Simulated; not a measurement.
# F₂H₄OSi₂: one molecule under many settings

How do the results and run time of F₂H₄OSi₂ respond when the settings are drawn wide?

Method: the settings change from run to run; program: unnamed code, Gaussian basis.

**1. The geometry**

The geometry comes from an earlier relaxation with PBE0-D4 in a triple-zeta def2 set; it is a stationary point, not always the lowest conformer.

SMILES `O[SiH](F)[SiH2]F`, 9 atoms, charge 0, spin multiplicity 1.

Atoms are counted from 1 here; the program's logs count them from 0.

Bond lengths: O1–Si2 1.634 Å, O1–H6 0.959 Å, Si2–F3 1.601 Å, Si2–Si4 2.358 Å, Si2–H7 1.480 Å, Si4–F5 1.612 Å, Si4–H8 1.485 Å, Si4–H9 1.487 Å. Angles: Si2–O1–H6 118.4°, O1–Si2–F3 110.8°, O1–Si2–Si4 109.5°, O1–Si2–H7 106.2°, F3–Si2–Si4 107.8°, F3–Si2–H7 107.1°, Si4–Si2–H7 115.4°, Si2–Si4–F5 106.0°, Si2–Si4–H8 114.0°, Si2–Si4–H9 111.6°, F5–Si4–H8 108.1°, F5–Si4–H9 107.7°, H8–Si4–H9 109.2°.

**2. wB97/def2-TZVPP**

Set apart from the defaults: a grid of angular degree 23, high accuracy.

in.yaml

```yaml
crystal:
  periodic: [false, false, false]
  atoms:
    - {symbol: O, position_ang: [0.844256, 1.766691, -0.485036]}
    - {symbol: Si, position_ang: [0.969393, 0.137753, -0.453135]}
    - {symbol: F, position_ang: [0.986743, -0.459718, -1.938460]}
    - {symbol: Si, position_ang: [-0.894005, -0.772368, 0.668268]}
    - {symbol: F, position_ang: [-2.133896, 0.202580, 0.333755]}
    - {symbol: H, position_ang: [-0.014158, 2.154901, -0.665145]}
    - {symbol: H, position_ang: [2.284576, -0.163879, 0.153839]}
    - {symbol: H, position_ang: [-1.253017, -2.143889, 0.226622]}
    - {symbol: H, position_ang: [-0.701490, -0.768270, 2.142294]}
basis:
  gaussian: {orbitals: def2-TZVPP, final_grid: {core_spheres: 8, valence_spheres: 7, degree: 23}}
hamiltonian: {xc: {name: wB97}}
accuracy: high
```

Started as:

```bash
dft run in.yaml --threads 4 --pin off --events-out ev --progress --plain --max-ram 10444MiB
```

Standard output:

```text
Functional definition: wB97
  name "wB97"
  cite "Chai & Head-Gordon, J. Chem. Phys. 128, 084106 (2008) doi:10.1063/1.2834918"
  cite "Becke, J. Chem. Phys. 107, 8554 (1997) doi:10.1063/1.475007"
  parameter omega = 0.4/bohr
  parameter cx1 = 1.13116
  parameter cx2 = -2.74915
  parameter cx3 = 12.0900
  parameter cx4 = -5.71642
  parameter css1 = -2.55352
  parameter css2 = 11.8926
  parameter css3 = -26.9452
  parameter css4 = 17.0927
  parameter cos1 = 3.99051
  parameter cos2 = -17.0066
  parameter cos3 = 1.07292
  parameter cos4 = 8.88211
  # The coefficients of nought are those of the uniform gas.
  exchange = spin_sum(e_x_unif_sr(omega)*poly(b97_u_x, 1, cx1, cx2, cx3, cx4)) + exact_x_lr(omega)
  correlation = spin_sum(e_c_pw_same_spin*poly(b97_u_same, 1, css1, css2, css3, css4))
      + integral(e_c_pw_opposite_spin*poly(b97_u_opposite, 1, cos1, cos2, cos3, cos4))
3987 factors; integrals over basis functions are off by at most 3.6e-8 eV
748 factors; integrals over basis functions are off by at most 2.1e-9 eV
mean field evaluation 1: about -23302.2503 eV, gradient 6.2e1 eV
mean field evaluation 2: about -23301.0768 eV, gradient 7.2e1 eV
mean field evaluation 4: about -23308.2645 eV, gradient 1.4e0 eV
mean field evaluation 8: about -23308.2673 eV, gradient 2.1e-2 eV
mean field evaluation 16: about -23308.2673 eV, gradient 2.8e-5 eV
mean field -23308.26726379 eV, -856.5630230332 hartree, gradient 6.8e-8 eV, S^2 0.000000; 0 other end points of the search recorded, 0 dependent functions left out
reference -23308.26726253 eV, -856.5630229871 hartree; 29, 29 occupied and 204, 204 virtual orbitals, 3987 factors
Total energy: -23308.26726253 eV, -856.5630229871 hartree
```

It took 6.5 s on 4 threads of Arm Neoverse V2, shared host; peak memory 1.5 GiB.

**3. wB97X-V/STO-3G**

in.yaml, as its differences from that of step 2:

```diff
@@ -13,4 +13,4 @@
 basis:
-  gaussian: {orbitals: def2-TZVPP, final_grid: {core_spheres: 8, valence_spheres: 7, degree: 23}}
-hamiltonian: {xc: {name: wB97}}
-accuracy: high
+  gaussian: {orbitals: STO-3G}
+hamiltonian: {xc: {name: wB97X-V}}
+output: {forces: true}
```

Same command.

Standard output (excerpt; [...] marks lines left out):

```text
Functional definition: wB97X-V
  name "wB97X-V"
  cite "Mardirossian & Head-Gordon, Phys. Chem. Chem. Phys. 16, 9904 (2014) doi:10.1039/C3CP54374A"
  cite "Becke, J. Chem. Phys. 107, 8554 (1997) doi:10.1063/1.475007"
  cite "Vydrov & Van Voorhis, J. Chem. Phys. 133, 244103 (2010) doi:10.1063/1.3521275"
[...]
      + integral(e_c_pw_opposite_spin*poly(b97_u_opposite, cos0, cos1)) + vv10(b, c)
457 factors; integrals over basis functions are off by at most 4.0e-5 eV
174 factors; integrals over basis functions are off by at most 1.7e-6 eV
[...]
mean field -23007.46789789 eV, -845.5088502258 hartree, gradient 3.3e-5 eV, S^2 0.000000; 0 other end points of the search recorded, 0 dependent functions left out
[...]
reference -23007.46789681 eV, -845.5088501860 hartree; 29, 29 occupied and 8, 8 virtual orbitals, 457 factors
Total energy: -23007.46789681 eV, -845.5088501860 hartree
Atom 0 at     0.844256     1.766691    -0.485036 Å, force     3.313729     1.139178     0.556646 eV/Å
Atom 1 at     0.969393     0.137753    -0.453135 Å, force    -0.794707    -1.894784     2.219440 eV/Å
Atom 2 at     0.986743    -0.459718    -1.938460 Å, force     0.103024    -0.457154    -1.573529 eV/Å
Atom 3 at    -0.894005    -0.772368     0.668268 Å, force     2.072657    -1.114339     0.427725 eV/Å
Atom 4 at    -2.133896     0.202580     0.333755 Å, force    -1.444637     0.960191    -0.283057 eV/Å
Atom 5 at    -0.014158     2.154901    -0.665145 Å, force    -2.733690     0.453998    -0.583404 eV/Å
Atom 6 at     2.284576    -0.163879     0.153839 Å, force    -0.700933     0.311205    -0.214526 eV/Å
Atom 7 at    -1.253017    -2.143889     0.226622 Å, force     0.290771     0.756700     0.342723 eV/Å
Atom 8 at    -0.701490    -0.768270     2.142294 Å, force    -0.106215    -0.154994    -0.892018 eV/Å
Dipole moment:    -0.093066    -0.077725     0.079019 e Å
```

Run time: 1.9 s. Hardware: 4 threads of Arm Neoverse V2, shared host.

Largest force 3.548 eV/Å, dipole 0.70 D.

**4. rPW86-PBE/6-31G**

Set apart from the defaults: density fitting with def2-universal-jkfit, D3(BJ) with three-body dispersion, relativity set to scalar, high accuracy.

in.yaml, as its differences from that of step 3:

```diff
@@ -13,4 +13,5 @@
 basis:
-  gaussian: {orbitals: STO-3G}
-hamiltonian: {xc: {name: wB97X-V}}
+  gaussian: {orbitals: 6-31G, fitting: {mean_field: def2-universal-jkfit}}
+hamiltonian: {xc: {name: rPW86-PBE}, dispersion: d3bjatm, pseudopotentials: {relativity: scalar}}
+accuracy: high
 output: {forces: true}
```

Launched as before.

Standard output (excerpt; [...] marks lines left out):

```text
Functional definition: rPW86-PBE
  name "rPW86-PBE"
  cite "Murray, Lee & Langreth, J. Chem. Theory Comput. 5, 2754 (2009) doi:10.1021/ct900365q"
  cite "Perdew, Burke & Ernzerhof, Phys. Rev. Lett. 77, 3865 (1996) doi:10.1103/PhysRevLett.77.3865"
  parent pbe
[...]
559 factors; integrals over basis functions are off by at most 7.5e-2 eV
[...]
mean field -23363.24548012 eV, -858.5834352177 hartree, gradient 1.9e-8 eV, S^2 0.000000; 0 other end points of the search recorded, 0 dependent functions left out
[...]
reference -23363.24549461 eV, -858.5834357504 hartree; 29, 29 occupied and 32, 32 virtual orbitals, 559 factors
Total energy: -23363.42536397 eV, -858.5900458272 hartree
Relativity: scalar
Atom 0 at     0.844256     1.766691    -0.485036 Å, force     0.321513     2.529326     0.141038 eV/Å
Atom 1 at     0.969393     0.137753    -0.453135 Å, force     0.355496    -1.660869     3.526077 eV/Å
Atom 2 at     0.986743    -0.459718    -1.938460 Å, force     0.019582    -1.598564    -3.829307 eV/Å
Atom 3 at    -0.894005    -0.772368     0.668268 Å, force     2.685660    -2.102267     0.646627 eV/Å
Atom 4 at    -2.133896     0.202580     0.333755 Å, force    -3.046220     2.487176    -0.864013 eV/Å
Atom 5 at    -0.014158     2.154901    -0.665145 Å, force    -0.840643     0.895742    -0.183775 eV/Å
Atom 6 at     2.284576    -0.163879     0.153839 Å, force     0.372662    -0.058734     0.225527 eV/Å
Atom 7 at    -1.253017    -2.143889     0.226622 Å, force    -0.026996    -0.474246    -0.124681 eV/Å
Atom 8 at    -0.701490    -0.768270     2.142294 Å, force     0.158946    -0.017565     0.462507 eV/Å
Dipole moment:    -0.042429    -0.168376     0.326589 e Å
```

Run time: 3.3 s. Hardware: 4 threads of Arm Neoverse V2, shared host; peak memory 0.32 GiB.

Largest force 4.150 eV/Å, dipole 1.78 D.

**5. RPA/aug-cc-pVDZ**

Options: correlated electrons set to outside_noble_gas.

in.yaml, as its differences from that of step 4:

```diff
@@ -13,5 +13,4 @@
 basis:
-  gaussian: {orbitals: 6-31G, fitting: {mean_field: def2-universal-jkfit}}
-hamiltonian: {xc: {name: rPW86-PBE}, dispersion: d3bjatm, pseudopotentials: {relativity: scalar}}
-accuracy: high
-output: {forces: true}
+  gaussian: {orbitals: aug-cc-pVDZ}
+hamiltonian: {xc: {name: PBE}}
+correlation: {method: rpa, electrons: outside_noble_gas}
```

The command is unchanged.

Standard output (excerpt; [...] marks lines left out):

```text
Functional definition: PBE
  name "PBE"
  cite "Perdew, Burke & Ernzerhof, Phys. Rev. Lett. 77, 3865 (1996) doi:10.1103/PhysRevLett.77.3865"
  parent pbe
[...]
1529 factors; integrals over basis functions are off by at most 7.5e-4 eV
[...]
mean field -23290.32706347 eV, -855.9037328320 hartree, gradient 4.8e-6 eV, S^2 0.000000; 0 other end points of the search recorded, 0 dependent functions left out
13 core orbitals not correlated: weight in the atoms' cores, before any rotation towards them, 1.000 or more for the frozen orbitals, at most 0.000 for the correlated occupied ones
reference -23240.46972397 eV, -854.0715093996 hartree; 16, 16 occupied and 130, 130 virtual orbitals, 1529 factors
Total energy: -23275.00005128 eV, -855.3404755228 hartree
```

Wall time 2.9 s (4 threads of Arm Neoverse V2, shared host); peak memory 0.39 GiB.

**6. B2GP-PLYP/def2-TZVPP**

This run has coordinates scaled by 1.05, high accuracy.

in.yaml

```yaml
crystal:
  periodic: [false, false, false]
  atoms:
    - {symbol: O, position_ang: [0.886469, 1.855025, -0.509288]}
    - {symbol: Si, position_ang: [1.017862, 0.144641, -0.475792]}
    - {symbol: F, position_ang: [1.036080, -0.482704, -2.035384]}
    - {symbol: Si, position_ang: [-0.938706, -0.810987, 0.701681]}
    - {symbol: F, position_ang: [-2.240591, 0.212709, 0.350443]}
    - {symbol: H, position_ang: [-0.014866, 2.262646, -0.698402]}
    - {symbol: H, position_ang: [2.398805, -0.172072, 0.161530]}
    - {symbol: H, position_ang: [-1.315668, -2.251084, 0.237953]}
    - {symbol: H, position_ang: [-0.736564, -0.806684, 2.249408]}
basis:
  gaussian: {orbitals: def2-TZVPP}
hamiltonian: {xc: {name: B2GP-PLYP}}
accuracy: high
output: {forces: true}
```

Same command.

Standard output (excerpt; [...] marks lines left out):

```text
Functional definition: B2GP-PLYP
  name "B2GP-PLYP"
  cite "Karton, Tarnopolsky, Lamère, Schatz & Martin, J. Phys. Chem. A 112, 12868 (2008) doi:10.1021/jp801805p"
  cite "Becke, Phys. Rev. A 38, 3098 (1988) doi:10.1103/PhysRevA.38.3098"
  cite "Lee, Yang & Parr, Phys. Rev. B 37, 785 (1988) doi:10.1103/PhysRevB.37.785"
[...]
3965 factors; integrals over basis functions are off by at most 3.2e-8 eV
[...]
mean field -23284.10231149 eV, -855.6749774157 hartree, gradient 5.4e-8 eV, S^2 0.000000; 0 other end points of the search recorded, 0 dependent functions left out
13 core orbitals not correlated: weight in the atoms' cores, before any rotation towards them, 1.000 or more for the frozen orbitals, at most 0.000 for the correlated occupied ones
reference -23284.10233356 eV, -855.6749782267 hartree; 16, 16 occupied and 204, 204 virtual orbitals, 3965 factors
second order -30.66113064 eV of doubles, -0.00000000 eV of singles
[...]
Total energy: -23295.14034059 eV, -856.0806175033 hartree
Atom 0 at     0.886469     1.855025    -0.509288 Å, force    -1.586973    -1.227915    -0.342041 eV/Å
Atom 1 at     1.017862     0.144641    -0.475792 Å, force     0.022053     0.743560    -1.019240 eV/Å
Atom 2 at     1.036080    -0.482704    -2.035384 Å, force    -0.028275     0.866386     2.147779 eV/Å
Atom 3 at    -0.938706    -0.810987     0.701681 Å, force    -0.935280     0.412181    -0.031883 eV/Å
Atom 4 at    -2.240591     0.212709     0.350443 Å, force     1.745760    -1.357093     0.465423 eV/Å
Atom 5 at    -0.014866     2.262646    -0.698402 Å, force     1.933912    -1.111935     0.394400 eV/Å
Atom 6 at     2.398805    -0.172072     0.161530 Å, force    -1.267193     0.322251    -0.619678 eV/Å
Atom 7 at    -1.315668    -2.251084     0.237953 Å, force     0.312922     1.315816     0.388728 eV/Å
Atom 8 at    -0.736564    -0.806684     2.249408 Å, force    -0.196926     0.036750    -1.383488 eV/Å
Dipole moment:    -0.003569    -0.113258     0.294500 e Å
```

It took 33 s on 4 threads of Arm Neoverse V2, shared host; peak memory 1.5 GiB.

Largest force 2.316 eV/Å, dipole 1.52 D.

(Continued in part 2 of 2.)
